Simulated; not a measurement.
# Si₃PH₉: one molecule under many settings

Aim: run Si₃PH₉ under a spread of inputs, and see what each costs and gives.

The runs use an electronic-structure code, Gaussian basis; the settings change from run to run.

## Step 1: The relaxed structure

An earlier PBE0-D4 in a triple-zeta def2 set relaxation fixed the geometry.

SMILES `[SiH3]P([SiH3])[SiH3]`, 13 atoms, charge 0, spin multiplicity 1.

Atoms are counted from 1 here; the program's logs count them from 0.

Bond lengths: Si1–P2 2.246 Å, Si1–H5 1.486 Å, Si1–H6 1.488 Å, Si1–H7 1.486 Å, P2–Si3 2.246 Å, P2–Si4 2.246 Å, Si3–H8 1.488 Å, Si3–H9 1.486 Å, Si3–H10 1.486 Å, Si4–H11 1.486 Å, Si4–H12 1.488 Å, Si4–H13 1.486 Å. Angles: P2–Si1–H5 108.3°, P2–Si1–H6 112.9°, P2–Si1–H7 108.3°, H5–Si1–H6 109.0°, H5–Si1–H7 109.3°, H6–Si1–H7 109.0°, Si1–P2–Si3 96.1°, Si1–P2–Si4 96.1°, Si3–P2–Si4 96.1°, P2–Si3–H8 112.9°, P2–Si3–H9 108.3°, P2–Si3–H10 108.3°, H8–Si3–H9 109.0°, H8–Si3–H10 109.0°, H9–Si3–H10 109.3°, P2–Si4–H11 108.3°, P2–Si4–H12 112.9°, P2–Si4–H13 108.3° and more.

## Step 2: revPBE0/aug-pcseg-2

Options: charge -1, multiplicity 2, D3(BJ) dispersion, high accuracy.

Input file in.yaml:

```yaml
crystal:
  periodic: [false, false, false]
  atoms:
    - {symbol: Si, position_ang: [-1.173891, 1.450236, -0.493191]}
    - {symbol: P, position_ang: [0.702537, 0.307633, -0.957725]}
    - {symbol: Si, position_ang: [1.525974, 0.341554, 1.131091]}
    - {symbol: Si, position_ang: [-0.220765, -1.734422, -0.816741]}
    - {symbol: H, position_ang: [-2.080459, 1.357214, -1.667029]}
    - {symbol: H, position_ang: [-1.884103, 0.933031, 0.708235]}
    - {symbol: H, position_ang: [-0.810278, 2.872730, -0.263799]}
    - {symbol: H, position_ang: [0.526254, -0.070669, 2.153801]}
    - {symbol: H, position_ang: [2.687393, -0.583564, 1.191016]}
    - {symbol: H, position_ang: [1.981916, 1.723738, 1.431291]}
    - {symbol: H, position_ang: [0.871001, -2.742605, -0.821377]}
    - {symbol: H, position_ang: [-1.040441, -1.915147, 0.412399]}
    - {symbol: H, position_ang: [-1.085137, -1.939728, -2.007981]}
basis:
  gaussian: {orbitals: aug-pcseg-2}
total_charge: -1
magnetization: {spin_polarized: true, initial_magnetization: 1}
hamiltonian: {xc: {name: revPBE0}, dispersion: d3bj}
accuracy: high
output: {forces: true}
```

On the command line:

```sh
dft run in.yaml --threads 2 --pin off --events-out ev --progress --plain --max-ram 32768MiB --backend cuda --devices 0, --max-vram 18GiB
```

The log of the run, shortened:

```text
Functional definition: revPBE0
  name "revPBE0"
  cite "Zhang & Yang, Phys. Rev. Lett. 80, 890 (1998) doi:10.1103/PhysRevLett.80.890"
  cite "Adamo & Barone, J. Chem. Phys. 110, 6158 (1999) doi:10.1063/1.478522"
  cite "Perdew, Burke & Ernzerhof, Phys. Rev. Lett. 77, 3865 (1996) doi:10.1103/PhysRevLett.77.3865"
[...]
6221 factors; integrals over basis functions are off by at most 3.7e-9 eV
[...]
mean field -33064.07532922 eV, -1215.0823567136 hartree, gradient 8.2e-8 eV, S^2 0.750064; 10 other end points of the search recorded, 0 dependent functions left out
[...]
reference -33064.07533262 eV, -1215.0823568385 hartree; 34, 33 occupied and 373, 374 virtual orbitals, 6221 factors
Total energy: -33064.91217530 eV, -1215.1131102400 hartree
Atom 0 at    -1.173891     1.450236    -0.493191 Å, force    -0.090733     0.035917     0.045019 eV/Å
Atom 1 at     0.702537     0.307633    -0.957725 Å, force     0.034374     0.014426    -0.046599 eV/Å
Atom 2 at     1.525974     0.341554     1.131091 Å, force     0.012098    -0.007487     0.106504 eV/Å
Atom 3 at    -0.220765    -1.734422    -0.816741 Å, force    -0.055859    -0.086114     0.031199 eV/Å
Atom 4 at    -2.080459     1.357214    -1.667029 Å, force    -0.026651     0.004148    -0.036470 eV/Å
Atom 5 at    -1.884103     0.933031     0.708235 Å, force     0.030945    -0.008758    -0.017945 eV/Å
Atom 6 at    -0.810278     2.872730    -0.263799 Å, force     0.006491     0.045235     0.000885 eV/Å
Atom 7 at     0.526254    -0.070669     2.153801 Å, force     0.000349     0.003596    -0.036533 eV/Å
Atom 8 at     2.687393    -0.583564     1.191016 Å, force     0.039859    -0.022081     0.003537 eV/Å
Atom 9 at     1.981916     1.723738     1.431291 Å, force     0.020449     0.039163     0.009598 eV/Å
Atom 10 at     0.871001    -2.742605    -0.821377 Å, force     0.030711    -0.032836    -0.006283 eV/Å
Atom 11 at    -1.040441    -1.915147     0.412399 Å, force     0.019621     0.027282    -0.014780 eV/Å
Atom 12 at    -1.085137    -1.939728    -2.007981 Å, force    -0.021652    -0.012491    -0.038132 eV/Å
Dipole moment:     0.675473     0.296597    -0.922697 e Å
```

Wall time 55 s (1 × H100 (card shared with other runs) with 2 threads, shared host); peak host memory 1.6 GiB.

Largest force 0.107 eV/Å, ⟨S²⟩ 0.750.

## Step 3: wB97M-V/x2c-TZVPPall

Set apart from the defaults: charge +1, multiplicity 2, coordinates scaled by 0.92, high accuracy, the search for lower states set to light.

Input file in.yaml:

```yaml
crystal:
  periodic: [false, false, false]
  atoms:
    - {symbol: Si, position_ang: [-1.079980, 1.334217, -0.453735]}
    - {symbol: P, position_ang: [0.646334, 0.283022, -0.881107]}
    - {symbol: Si, position_ang: [1.403896, 0.314229, 1.040604]}
    - {symbol: Si, position_ang: [-0.203104, -1.595668, -0.751401]}
    - {symbol: H, position_ang: [-1.914023, 1.248637, -1.533667]}
    - {symbol: H, position_ang: [-1.733375, 0.858388, 0.651576]}
    - {symbol: H, position_ang: [-0.745456, 2.642912, -0.242695]}
    - {symbol: H, position_ang: [0.484154, -0.065016, 1.981497]}
    - {symbol: H, position_ang: [2.472402, -0.536878, 1.095735]}
    - {symbol: H, position_ang: [1.823363, 1.585839, 1.316788]}
    - {symbol: H, position_ang: [0.801321, -2.523196, -0.755667]}
    - {symbol: H, position_ang: [-0.957206, -1.761936, 0.379407]}
    - {symbol: H, position_ang: [-0.998326, -1.784550, -1.847342]}
basis:
  gaussian: {orbitals: x2c-TZVPPall}
total_charge: 1
magnetization: {spin_polarized: true, initial_magnetization: 1}
hamiltonian: {xc: {name: wB97M-V}}
accuracy: high
scf: {lower_state_search: light}
```

On the command line:

```sh
dft run in.yaml --threads 2 --pin off --events-out ev --progress --plain --max-ram 32768MiB --backend cpu
```

The log of the run, shortened:

```text
Functional definition: wB97M-V
  name "wB97M-V"
  cite "Mardirossian & Head-Gordon, J. Chem. Phys. 144, 214110 (2016) doi:10.1063/1.4952647"
  cite "Becke, J. Chem. Phys. 107, 8554 (1997) doi:10.1063/1.475007"
  cite "Vydrov & Van Voorhis, J. Chem. Phys. 133, 244103 (2010) doi:10.1063/1.3521275"
  # Of w^i u^j: cxij and so on, Table III.
[...]
  gx(w, u) = 1 - cx + cx01*u + cx10*w
  gss(w, u) = css00 + css04*u^4 + css10*w + css20*w^2 + css43*w^4*u^3
  gos(w, u) = cos00 + cos10*w + (cos20 + cos21*u)*w^2 + (cos60 + cos61*u)*w^6
[...]
      + integral(e_c_pw_mod_opposite_spin*gos(b97_w_opposite, b97_u_opposite)) + vv10(b, c)
5153 factors; integrals over basis functions are off by at most 2.2e-8 eV
650 factors; integrals over basis functions are off by at most 1.9e-9 eV
[...]
mean field -33126.46168031 eV, -1217.3750128291 hartree, gradient 7.4e-8 eV, S^2 0.754011; 4 other end points of the search recorded, 0 dependent functions left out
reference -33126.46168637 eV, -1217.3750130519 hartree; 33, 32 occupied and 261, 262 virtual orbitals, 5153 factors
Total energy: -33126.46168637 eV, -1217.3750130519 hartree
Relativity: scalar
```

Wall time 3.8 min (2 threads, shared host); peak memory 4.5 GiB.

⟨S²⟩ 0.754.

## Step 4: RPA/6-31G*

Options: multiplicity 3, high accuracy.

Input file in.yaml:

```yaml
crystal:
  periodic: [false, false, false]
  atoms:
    - {symbol: Si, position_ang: [-1.173891, 1.450236, -0.493191]}
    - {symbol: P, position_ang: [0.702537, 0.307633, -0.957725]}
    - {symbol: Si, position_ang: [1.525974, 0.341554, 1.131091]}
    - {symbol: Si, position_ang: [-0.220765, -1.734422, -0.816741]}
    - {symbol: H, position_ang: [-2.080459, 1.357214, -1.667029]}
    - {symbol: H, position_ang: [-1.884103, 0.933031, 0.708235]}
    - {symbol: H, position_ang: [-0.810278, 2.872730, -0.263799]}
    - {symbol: H, position_ang: [0.526254, -0.070669, 2.153801]}
    - {symbol: H, position_ang: [2.687393, -0.583564, 1.191016]}
    - {symbol: H, position_ang: [1.981916, 1.723738, 1.431291]}
    - {symbol: H, position_ang: [0.871001, -2.742605, -0.821377]}
    - {symbol: H, position_ang: [-1.040441, -1.915147, 0.412399]}
    - {symbol: H, position_ang: [-1.085137, -1.939728, -2.007981]}
basis:
  gaussian: {orbitals: "6-31G*"}
magnetization: {spin_polarized: true, initial_magnetization: 2}
hamiltonian: {xc: {name: r2SCAN}}
correlation: {method: rpa}
accuracy: high
```

The command is unchanged.

The log of the run, shortened:

```text
Functional definition: r2SCAN
  name "r2SCAN"
  cite "Furness, Kaplan, Ning, Perdew & Sun, J. Phys. Chem. Lett. 11, 8208 (2020) doi:10.1021/acs.jpclett.0c02405"
  cite "Furness, Kaplan, Ning, Perdew & Sun, J. Phys. Chem. Lett. 11, 9248 (2020) doi:10.1021/acs.jpclett.0c03077"
  parent r2scan
[...]
2187 factors; integrals over basis functions are off by at most 6.6e-9 eV
[...]
mean field -33058.01389890 eV, -1214.8596032579 hartree, gradient 2.9e-8 eV, S^2 2.010233; 14 other end points of the search recorded, 0 dependent functions left out
20 core orbitals not correlated: weight in the atoms' cores, before any rotation towards them, 1.000 or more for the frozen orbitals, at most 0.000 for the correlated occupied ones
reference -32992.77473785 eV, -1212.4621083099 hartree; 14, 12 occupied and 60, 62 virtual orbitals, 2187 factors
Total energy: -33010.74427542 eV, -1213.1224766354 hartree
```

Run time: 6.8 min. Hardware: 2 threads, shared host; peak memory 0.83 GiB.

⟨S²⟩ 2.010.

## Step 5: wB97X/cc-pVTZ

Edit in.yaml of step 4 so:

```diff
@@ -17,6 +17,4 @@
 basis:
-  gaussian: {orbitals: "6-31G*"}
-magnetization: {spin_polarized: true, initial_magnetization: 2}
-hamiltonian: {xc: {name: r2SCAN}}
-correlation: {method: rpa}
-accuracy: high
+  gaussian: {orbitals: cc-pVTZ}
+hamiltonian: {xc: {name: wB97X}}
+output: {forces: true}
```

Same command.

The log of the run, shortened:

```text
Functional definition: wB97X
  name "wB97X"
  cite "Chai & Head-Gordon, J. Chem. Phys. 128, 084106 (2008) doi:10.1063/1.2834918"
  cite "Becke, J. Chem. Phys. 107, 8554 (1997) doi:10.1063/1.475007"
[...]
  # The coefficients of nought are those of the uniform gas.
[...]
      + exact_x_lr(omega)
[...]
      + integral(e_c_pw_opposite_spin*poly(b97_u_opposite, 1, cos1, cos2, cos3, cos4))
1657 factors; their error is unknown
390 factors; integrals over basis functions are off by at most 1.1e-5 eV
[...]
mean field -33069.50656877 eV, -1215.2819510858 hartree, gradient 3.8e-5 eV, S^2 0.000000; 0 other end points of the search recorded, 0 dependent functions left out
[...]
reference -33069.50652559 eV, -1215.2819494989 hartree; 33, 33 occupied and 229, 229 virtual orbitals, 1657 factors
Total energy: -33069.50652559 eV, -1215.2819494989 hartree
[...]
Atom 3 at    -0.220765    -1.734422    -0.816741 Å, force     0.012800    -0.090826    -0.084745 eV/Å
Atom 4 at    -2.080459     1.357214    -1.667029 Å, force     0.011668    -0.000195     0.030549 eV/Å
Atom 5 at    -1.884103     0.933031     0.708235 Å, force     0.030140    -0.006202    -0.020463 eV/Å
Atom 6 at    -0.810278     2.872730    -0.263799 Å, force    -0.013563    -0.029760     0.003040 eV/Å
Atom 7 at     0.526254    -0.070669     2.153801 Å, force     0.003906     0.005029    -0.036148 eV/Å
Atom 8 at     2.687393    -0.583564     1.191016 Å, force    -0.027903     0.015815     0.007083 eV/Å
Atom 9 at     1.981916     1.723738     1.431291 Å, force    -0.014069    -0.029537     0.002604 eV/Å
Atom 10 at     0.871001    -2.742605    -0.821377 Å, force    -0.027092     0.016693     0.007748 eV/Å
Atom 11 at    -1.040441    -1.915147     0.412399 Å, force     0.020527     0.024871    -0.017597 eV/Å
Atom 12 at    -1.085137    -1.939728    -2.007981 Å, force     0.011111     0.000354     0.030934 eV/Å
Dipole moment:    -0.065913    -0.028930     0.089971 e Å
```

Run time: 23 s. Hardware: 2 threads, shared host; peak memory 1.1 GiB.

Largest force 0.142 eV/Å, dipole 0.55 D.

## Step 6: B3LYP/cc-pVTZ

Edit in.yaml of step 5 so:

```diff
@@ -18,3 +18,2 @@
   gaussian: {orbitals: cc-pVTZ}
-hamiltonian: {xc: {name: wB97X}}
-output: {forces: true}
+hamiltonian: {xc: {name: B3LYP}}
```

Same command.

The log of the run:

```text
Functional definition: B3LYP
  name "B3LYP"
  cite "Stephens, Devlin, Chabalowski & Frisch, J. Phys. Chem. 98, 11623 (1994) doi:10.1021/j100096a001"
  cite "Becke, Phys. Rev. A 38, 3098 (1988) doi:10.1103/PhysRevA.38.3098"
  cite "Lee, Yang & Parr, Phys. Rev. B 37, 785 (1988) doi:10.1103/PhysRevB.37.785"
  cite "Vosko, Wilk & Nusair, Can. J. Phys. 58, 1200 (1980) doi:10.1139/p80-159"
  parameter a0 = 0.2
  parameter ax = 0.72
  parameter ac = 0.81
  exchange = (1 - a0 - ax)*slater_x + ax*b88_x + a0*exact_x
  correlation = (1 - ac)*vwn_rpa_c + ac*lyp_c
1660 factors; their error is unknown
mean field evaluation 1: about -33071.1866 eV, gradient 1.7e1 eV
mean field evaluation 2: about -33071.9557 eV, gradient 9.0e0 eV
mean field evaluation 4: about -33072.2206 eV, gradient 4.1e-1 eV
mean field evaluation 8: about -33072.3427 eV, gradient 1.1e-2 eV
mean field -33072.34267968 eV, -1215.3861762391 hartree, gradient 1.8e-5 eV, S^2 0.000000; 0 other end points of the search recorded, 0 dependent functions left out
reference -33072.34300841 eV, -1215.3861883198 hartree; 33, 33 occupied and 229, 229 virtual orbitals, 1660 factors
Total energy: -33072.34300841 eV, -1215.3861883198 hartree
```

Run time: 8 s. Hardware: 2 threads, shared host; peak memory 0.64 GiB.

(Part 1 of 2 ends here.)

Hardware used for the timed runs behind this: 2 threads (processor not recorded), plus one NVIDIA H100 GPU for 2 of the runs. Some GPUs were shared, and the program was a development build.
